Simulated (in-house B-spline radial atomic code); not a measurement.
# Mt¹⁵⁺: excited configurations

Aim: the energies of several excited configurations of Mt¹⁵⁺ above a reference configuration, each from its own self-consistent run.

Program: in-house B-spline radial atomic code version 1. Level of theory: Dirac-Hartree-Fock, average of configuration, Fermi nucleus, basis-set limit. These are calculated values, not measurements, unless marked.

## (1) The system

- element: meitnerium (Z = 109)
- charge: +15
- electrons: 94
- configuration: [Rn] 5f8
- Hamiltonian: Dirac-Coulomb
- nucleus: Fermi, rms radius 6.020 fm

Outer shells as boxes (Hund's rule):

[Rn] 5f8
```
[Rn] core
5f [↑↓][↑ ][↑ ][↑ ][↑ ][↑ ][↑ ]
```

The boxes draw the filling by Hund's rule, which heavy ions in jj coupling don't follow; these runs average over all states of the configuration.

The run's settings:

```ini
Z = 109
electrons = 94.0
configuration = [Rn] 5f8
hamiltonian = dirac
method = hf
spin_polarised = False
nucleus = fermi
rms_radius = 6.019619753085271
mass_number = 277
atomic_mass = 277.153525
speed_of_light = 137.035999084
```

The reference is known from an earlier run: -43852.450263 hartree in all. Up to eight levels, counted from the top:

| orbital | occupation | energy (eV) | <r> (bohr) |
| --- | --- | --- | --- |
| 5p3/2 | 4 | -732.20 | 0.5638 |
| 5d3/2 | 4 | -570.87 | 0.5960 |
| 5d5/2 | 6 | -543.23 | 0.6186 |
| 6s1/2 | 2 | -397.79 | 0.9254 |
| 5f5/2 | 3.42857 | -355.65 | 0.6917 |
| 6p1/2 | 2 | -352.41 | 0.9652 |
| 5f7/2 | 4.57143 | -349.68 | 0.7037 |
| 6p3/2 | 4 | -300.81 | 1.105 |

## (2) Run with [Xe] 4f14 5d9 5f8 6s2 6p6 7g1

Settings: those of step 1 with these lines changed.

```diff
@@ -2,3 +2,3 @@
 electrons = 94.0
-configuration = [Rn] 5f8
+configuration = [Xe] 4f14 5d9 5f8 6s2 6p6 7g1
 hamiltonian = dirac
```

The program writes no log. Results of the run, from its result record (rounded, main fields):

```text
{
  "status": "converged",
  "iterations": 9,
  "energy [hartree]": {"total": -43835.3418077, "kinetic": 60716.7263279, "nuclear": -118547.301742, "coulomb": 14617.6197887, "exact_exchange": -622.386181944},
  "breit [hartree]": {"gaunt": 79.65774, "retardation": -8.13261, "frequency_dependence": -2.262447},
  "qed [hartree]": {"self_energy": 74.99047, "uehling": -25.35067, "wichmann_kroll": 1.576238},
  "recoil [hartree]": 0.04351823,
  "total_with_corrections [hartree]": -43714.8195612,
  "orbitals [hartree, bohr; first row names the columns]": [
    ["name", "occ", "eps", "<r>"],
    ["1s1/2", 2.0, -6583.6082, 0.010342],
    ["2s1/2", 2.0, -1338.3262, 0.042441],
    ["2p1/2", 2.0, -1299.7116, 0.033254],
    ["2p3/2", 4.0, -957.89717, 0.046071],
    ["3s1/2", 2.0, -368.86934, 0.112],
    ["3p1/2", 2.0, -350.69003, 0.10393],
    ["3p3/2", 4.0, -267.94146, 0.12667],
    ["3d3/2", 4.0, -240.08321, 0.10829],
    ["3d5/2", 6.0, -225.54186, 0.11458],
    ["4s1/2", 2.0, -114.51295, 0.24044],
    ["4p1/2", 2.0, -105.75113, 0.23637],
    ["4p3/2", 4.0, -82.16465, 0.27722],
    ["4d3/2", 4.0, -68.572601, 0.26944],
    ["4d5/2", 6.0, -64.62792, 0.28065],
    ["5s1/2", 2.0, -38.402314, 0.47717],
    ["5p1/2", 2.0, -34.429525, 0.48592],
    ["5p3/2", 4.0, -27.681467, 0.56164],
    ["4f5/2", 6.0, -46.821532, 0.26029],
    ["4f7/2", 8.0, -45.687533, 0.26551],
    ["5d3/2", 3.6, -21.782906, 0.59241],
    ["5d5/2", 5.4, -20.756158, 0.61437],
    ["5f5/2", 3.4286, -13.795158, 0.68302],
    ["5f7/2", 4.5714, -13.569193, 0.69443],
    ["6s1/2", 2.0, -15.219266, 0.91548],
    ["6p1/2", 2.0, -13.524853, 0.95321],
    ["6p3/2", 4.0, -11.558661, 1.0882],
    ["7g7/2", 0.44444, -3.1445586, 3.1507],
    ["7g9/2", 0.55556, -3.1410012, 3.1549]
  ],
  "sum_r [bohr^k]": {"-1": 1088.262, "1": 37.30816, "2": 33.93233},
  "energy_minus_base [hartree]": 17.1084554,
  "energy_minus_base_with_corrections [hartree]": 17.0948232
}
```

Wall time 1.8 s (1 thread, shared host).

energy_minus_base is the energy less that of the reference run.

Radial density 4πr²n(r) and radial functions P(r) = rR(r):

| r (bohr) | 4πr²n | 5d5/2 | 5f7/2 | 7g9/2 |
| --- | --- | --- | --- | --- |
| 0.00151 | 92.45 | 0.0001 | 0.0000 | 0.0000 |
| 0.00241 | 135.2 | 0.0005 | 0.0000 | 0.0000 |
| 0.00385 | 175.7 | 0.0017 | 0.0000 | 0.0000 |
| 0.00615 | 192.5 | 0.0061 | 0.0001 | 0.0000 |
| 0.00983 | 175.0 | 0.0208 | 0.0004 | 0.0000 |
| 0.0157 | 164.0 | 0.0656 | 0.0023 | 0.0000 |
| 0.0251 | 205.7 | 0.1824 | 0.0114 | 0.0001 |
| 0.0400 | 208.3 | 0.4102 | 0.0495 | 0.0004 |
| 0.0640 | 186.0 | 0.6410 | 0.1782 | 0.0025 |
| 0.102 | 217.4 | 0.3994 | 0.4716 | 0.0137 |
| 0.163 | 150.2 | -0.5551 | 0.7787 | 0.0578 |
| 0.261 | 154.6 | -0.7226 | 0.4358 | 0.1750 |
| 0.416 | 67.69 | 0.8796 | -0.7569 | 0.3505 |
| 0.665 | 47.74 | 1.4290 | -1.3548 | 0.3816 |
| 1.06 | 16.79 | 0.4489 | -0.6785 | -0.0391 |
| 1.70 | 1.363 | 0.0272 | -0.0921 | -0.4998 |
| 2.71 | 0.1472 | 0.0002 | -0.0019 | 0.3792 |
| 4.33 | 0.2410 | 0.0000 | 0.0000 | 0.4917 |
| 6.91 | 0.0005254 | 0.0000 | 0.0000 | 0.0230 |
| 11.0 | 4.662e-10 | 0.0000 | 0.0000 | 0.0000 |

Clear maxima of the radial density (full grid of the record): 0.0062, 0.032, 0.10, 0.21, 3.4 bohr.

## (3) Configuration [Xe] 4f14 5d9 5f8 6s2 6p6 7d1

Settings: those of step 2 with these lines changed.

```diff
@@ -2,3 +2,3 @@
 electrons = 94.0
-configuration = [Xe] 4f14 5d9 5f8 6s2 6p6 7g1
+configuration = [Xe] 4f14 5d9 5f8 6s2 6p6 7d1
 hamiltonian = dirac
```

From the record:

```text
{
  "status": "converged",
  "iterations": 9,
  "energy [hartree]": {"total": -43837.5520278, "kinetic": 60719.0216542, "nuclear": -118564.406943, "coulomb": 14630.2869329, "exact_exchange": -622.453672101},
  "breit [hartree]": {"gaunt": 79.66161, "retardation": -8.13325, "frequency_dependence": -2.262458},
  "qed [hartree]": {"self_energy": 74.99035, "uehling": -25.35057, "wichmann_kroll": 1.576232},
  "recoil [hartree]": 0.04352107,
  "total_with_corrections [hartree]": -43717.026599,
  "orbitals [hartree, bohr; first row names the columns]": [
    ["name", "occ", "eps", "<r>"],
    ["1s1/2", 2.0, -6583.4503, 0.010342],
    ["2s1/2", 2.0, -1338.1706, 0.042441],
    ["2p1/2", 2.0, -1299.5551, 0.033254],
    ["2p3/2", 4.0, -957.74231, 0.046071],
    ["3s1/2", 2.0, -368.72395, 0.112],
    ["3p1/2", 2.0, -350.54362, 0.10393],
    ["3p3/2", 4.0, -267.79789, 0.12668],
    ["3d3/2", 4.0, -239.93749, 0.10829],
    ["3d5/2", 6.0, -225.39696, 0.11458],
    ["4s1/2", 2.0, -114.37963, 0.24044],
    ["4p1/2", 2.0, -105.61759, 0.23638],
    ["4p3/2", 4.0, -82.033006, 0.27723],
    ["4d3/2", 4.0, -68.440709, 0.26945],
    ["4d5/2", 6.0, -64.496537, 0.28067],
    ["5s1/2", 2.0, -38.275768, 0.47715],
    ["5p1/2", 2.0, -34.303006, 0.48589],
    ["5p3/2", 4.0, -27.553855, 0.56161],
    ["4f5/2", 6.0, -46.688028, 0.2603],
    ["4f7/2", 8.0, -45.554299, 0.26553],
    ["5d3/2", 3.6, -21.655137, 0.59236],
    ["5d5/2", 5.4, -20.628247, 0.61431],
    ["5f5/2", 3.4286, -13.665638, 0.68312],
    ["5f7/2", 4.5714, -13.439655, 0.69454],
    ["6s1/2", 2.0, -15.094378, 0.91564],
    ["6p1/2", 2.0, -13.401468, 0.95331],
    ["6p3/2", 4.0, -11.436802, 1.0885],
    ["7d3/2", 0.4, -5.4192364, 2.0991],
    ["7d5/2", 0.6, -5.3087828, 2.1455]
  ],
  "sum_r [bohr^k]": {"-1": 1088.419, "1": 36.28418, "2": 27.56192},
  "energy_minus_base [hartree]": 14.8982354,
  "energy_minus_base_with_corrections [hartree]": 14.8877854
}
```

It took 1.6 s on 1 thread, shared host.

## (4) Configuration [Rn] 5f7 7d1

Settings: those of step 3 with these lines changed.

```diff
@@ -2,3 +2,3 @@
 electrons = 94.0
-configuration = [Xe] 4f14 5d9 5f8 6s2 6p6 7d1
+configuration = [Rn] 5f7 7d1
 hamiltonian = dirac
```

From the record:

```text
{
  "status": "converged",
  "iterations": 9,
  "energy [hartree]": {"total": -43844.9421224, "kinetic": 60727.1526485, "nuclear": -118589.479908, "coulomb": 14641.1917136, "exact_exchange": -623.806576499},
  "breit [hartree]": {"gaunt": 79.68705, "retardation": -8.137221, "frequency_dependence": -2.262627},
  "qed [hartree]": {"self_energy": 74.99002, "uehling": -25.34996, "wichmann_kroll": 1.576195},
  "recoil [hartree]": 0.04351428,
  "total_with_corrections [hartree]": -43724.3951455,
  "orbitals [hartree, bohr; first row names the columns]": [
    ["name", "occ", "eps", "<r>"],
    ["1s1/2", 2.0, -6583.2144, 0.010342],
    ["2s1/2", 2.0, -1337.9594, 0.042442],
    ["2p1/2", 2.0, -1299.3353, 0.033255],
    ["2p3/2", 4.0, -957.53772, 0.046073],
    ["3s1/2", 2.0, -368.58685, 0.112],
    ["3p1/2", 2.0, -350.40017, 0.10394],
    ["3p3/2", 4.0, -267.66539, 0.12668],
    ["3d3/2", 4.0, -239.79557, 0.1083],
    ["3d5/2", 6.0, -225.2592, 0.11458],
    ["4s1/2", 2.0, -114.26758, 0.24045],
    ["4p1/2", 2.0, -105.50683, 0.23638],
    ["4p3/2", 4.0, -81.92169, 0.27726],
    ["4d3/2", 4.0, -68.335254, 0.26918],
    ["4d5/2", 6.0, -64.391682, 0.28037],
    ["5s1/2", 2.0, -38.219092, 0.47754],
    ["5p1/2", 2.0, -34.26165, 0.48636],
    ["5p3/2", 4.0, -27.529136, 0.56208],
    ["4f5/2", 6.0, -46.572046, 0.26038],
    ["4f7/2", 8.0, -45.438545, 0.2656],
    ["5d3/2", 4.0, -21.569667, 0.59331],
    ["5d5/2", 6.0, -20.5437, 0.61543],
    ["6s1/2", 2.0, -15.070985, 0.91658],
    ["6p1/2", 2.0, -13.379645, 0.95439],
    ["6p3/2", 4.0, -11.420793, 1.0898],
    ["5f5/2", 3.0, -13.641694, 0.68419],
    ["5f7/2", 4.0, -13.417575, 0.69568],
    ["7d3/2", 0.4, -5.4150964, 2.1007],
    ["7d5/2", 0.6, -5.3048481, 2.1471]
  ],
  "sum_r [bohr^k]": {"-1": 1088.649, "1": 36.23121, "2": 27.48853},
  "energy_minus_base [hartree]": 7.50814075,
  "energy_minus_base_with_corrections [hartree]": 7.51923888
}
```

It took 1.5 s on 1 thread, shared host.

## (5) Run with [Xe] 4f13 5d10 5f8 6s2 6p6 9f1

Settings: those of step 4 with these lines changed.

```diff
@@ -2,3 +2,3 @@
 electrons = 94.0
-configuration = [Rn] 5f7 7d1
+configuration = [Xe] 4f13 5d10 5f8 6s2 6p6 9f1
 hamiltonian = dirac
```

From the record:

```text
{
  "status": "converged",
  "iterations": 10,
  "energy [hartree]": {"total": -43810.0401301, "kinetic": 60697.7302415, "nuclear": -118422.660631, "coulomb": 14534.7150668, "exact_exchange": -619.824807021},
  "breit [hartree]": {"gaunt": 79.67259, "retardation": -8.137677, "frequency_dependence": -2.264192},
  "qed [hartree]": {"self_energy": 75.00328, "uehling": -25.35336, "wichmann_kroll": 1.576406},
  "recoil [hartree]": 0.04352041,
  "total_with_corrections [hartree]": -43689.4995686,
  "orbitals [hartree, bohr; first row names the columns]": [
    ["name", "occ", "eps", "<r>"],
    ["1s1/2", 2.0, -6584.7819, 0.010342],
    ["2s1/2", 2.0, -1339.6002, 0.042443],
    ["2p1/2", 2.0, -1300.9577, 0.033256],
    ["2p3/2", 4.0, -959.18671, 0.046075],
    ["3s1/2", 2.0, -370.28162, 0.11199],
    ["3p1/2", 2.0, -352.09114, 0.10392],
    ["3p3/2", 4.0, -269.33581, 0.12665],
    ["3d3/2", 4.0, -241.4698, 0.10826],
    ["3d5/2", 6.0, -226.93163, 0.11454],
    ["4s1/2", 2.0, -115.62547, 0.23997],
    ["4p1/2", 2.0, -106.86515, 0.23585],
    ["4p3/2", 4.0, -83.134966, 0.2764],
    ["4d3/2", 4.0, -69.5496, 0.26814],
    ["4d5/2", 6.0, -65.570669, 0.2792],
    ["5s1/2", 2.0, -38.92889, 0.47491],
    ["5p1/2", 2.0, -34.961329, 0.48336],
    ["5p3/2", 4.0, -28.116871, 0.55833],
    ["4f5/2", 5.5714, -47.913397, 0.25846],
    ["4f7/2", 7.4286, -46.765614, 0.26358],
    ["5d3/2", 4.0, -22.141142, 0.58818],
    ["5d5/2", 6.0, -21.092033, 0.61006],
    ["5f5/2", 3.4286, -14.112168, 0.67497],
    ["5f7/2", 4.5714, -13.879211, 0.68637],
    ["6s1/2", 2.0, -15.423079, 0.91099],
    ["6p1/2", 2.0, -13.72069, 0.94816],
    ["6p3/2", 4.0, -11.733749, 1.0829],
    ["9f5/2", 0.42857, -2.2607594, 4.9728],
    ["9f7/2", 0.57143, -2.2504474, 4.9977]
  ],
  "sum_r [bohr^k]": {"-1": 1087.118, "1": 39.26961, "2": 50.42415},
  "energy_minus_base [hartree]": 42.410133,
  "energy_minus_base_with_corrections [hartree]": 42.4148158
}
```

Run time: 1.7 s. Hardware: 1 thread, shared host.

## (6) Configuration [Xe] 4f14 5d9 5f8 5g1 6s2 6p6

Settings: those of step 5 with these lines changed.

```diff
@@ -2,3 +2,3 @@
 electrons = 94.0
-configuration = [Xe] 4f13 5d10 5f8 6s2 6p6 9f1
+configuration = [Xe] 4f14 5d9 5f8 5g1 6s2 6p6
 hamiltonian = dirac
```

From the record:

```text
{
  "status": "converged",
  "iterations": 9,
  "energy [hartree]": {"total": -43838.7922986, "kinetic": 60719.3240153, "nuclear": -118604.933392, "coulomb": 14669.5624437, "exact_exchange": -622.745365703},
  "breit [hartree]": {"gaunt": 79.6501, "retardation": -8.131539, "frequency_dependence": -2.262178},
  "qed [hartree]": {"self_energy": 74.98865, "uehling": -25.35021, "wichmann_kroll": 1.576209},
  "recoil [hartree]": 0.04351695,
  "total_with_corrections [hartree]": -43718.2777484,
  "orbitals [hartree, bohr; first row names the columns]": [
    ["name", "occ", "eps", "<r>"],
    ["1s1/2", 2.0, -6583.0742, 0.010342],
    ["2s1/2", 2.0, -1337.7828, 0.04244],
    ["2p1/2", 2.0, -1299.1705, 0.033254],
    ["2p3/2", 4.0, -957.35267, 0.046071],
    ["3s1/2", 2.0, -368.31006, 0.112],
    ["3p1/2", 2.0, -350.13259, 0.10393],
    ["3p3/2", 4.0, -267.37887, 0.12667],
    ["3d3/2", 4.0, -239.52489, 0.10829],
    ["3d5/2", 6.0, -224.98207, 0.11457],
    ["4s1/2", 2.0, -113.92923, 0.24043],
    ["4p1/2", 2.0, -105.16861, 0.23635],
    ["4p3/2", 4.0, -81.577769, 0.27721],
    ["4d3/2", 4.0, -67.98815, 0.26941],
    ["4d5/2", 6.0, -64.042391, 0.28064],
    ["5s1/2", 2.0, -37.815244, 0.4774],
    ["5p1/2", 2.0, -33.845363, 0.48622],
    ["5p3/2", 4.0, -27.109436, 0.56233],
    ["4f5/2", 6.0, -46.239998, 0.26027],
    ["4f7/2", 8.0, -45.105357, 0.26549],
    ["5d3/2", 3.6, -21.221542, 0.59363],
    ["5d5/2", 5.4, -20.199367, 0.61582],
    ["5f5/2", 3.4286, -13.264469, 0.68711],
    ["5f7/2", 4.5714, -13.041188, 0.69881],
    ["5g7/2", 0.44444, -6.6317512, 0.98469],
    ["5g9/2", 0.55556, -6.6227592, 0.99064],
    ["6s1/2", 2.0, -14.740091, 0.92117],
    ["6p1/2", 2.0, -13.062282, 0.96035],
    ["6p3/2", 4.0, -11.140162, 1.0992]
  ],
  "sum_r [bohr^k]": {"-1": 1088.791, "1": 35.26197, "2": 23.94015},
  "energy_minus_base [hartree]": 13.6579646,
  "energy_minus_base_with_corrections [hartree]": 13.6366361
}
```

It took 1.7 s on 1 thread, shared host.

## (7) All configurations in order

| net move | configuration | energy above the reference (eV) | with Breit, QED, recoil (eV) | largest <r> (bohr) |
| --- | --- | --- | --- | --- |
| 5f → 7d | [Rn] 5f7 7d1 | 204.31 | 204.61 | 2.15 |
| 5d → 5g | [Xe] 4f14 5d9 5f8 5g1 6s2 6p6 | 371.65 | 371.07 | 1.10 |
| 5d → 7d | [Xe] 4f14 5d9 5f8 6s2 6p6 7d1 | 405.40 | 405.12 | 2.15 |
| 5d → 7g | [Xe] 4f14 5d9 5f8 6s2 6p6 7g1 | 465.54 | 465.17 | 3.15 |
| 4f → 9f | [Xe] 4f13 5d10 5f8 6s2 6p6 9f1 | 1154.04 | 1154.17 | 5.00 |

Quantum defects of the promoted electron, δ = n − ζ/√(−2ε) with ζ = 16 and ε its orbital energy in hartree:

| promotion | δ |
| --- | --- |
| 5f → 7d | 2.108 |
| 5d → 7d | 2.110 |
| 5d → 7g | 0.618 |
| 4f → 9f | 1.466 |

At the bottom stands 5f → 7d (204.31 eV), at the top 4f → 9f (1154.04 eV). Koopmans' estimate of the ionisation threshold is 300.81 eV; 4 configurations exceed it by over 2 % and could autoionise. Two partly filled shells share a symmetry and can mix in the average, which may lower the energy, for: 5d → 7d; 4f → 9f. These are averages over configurations, without correlation, not spectroscopic levels.
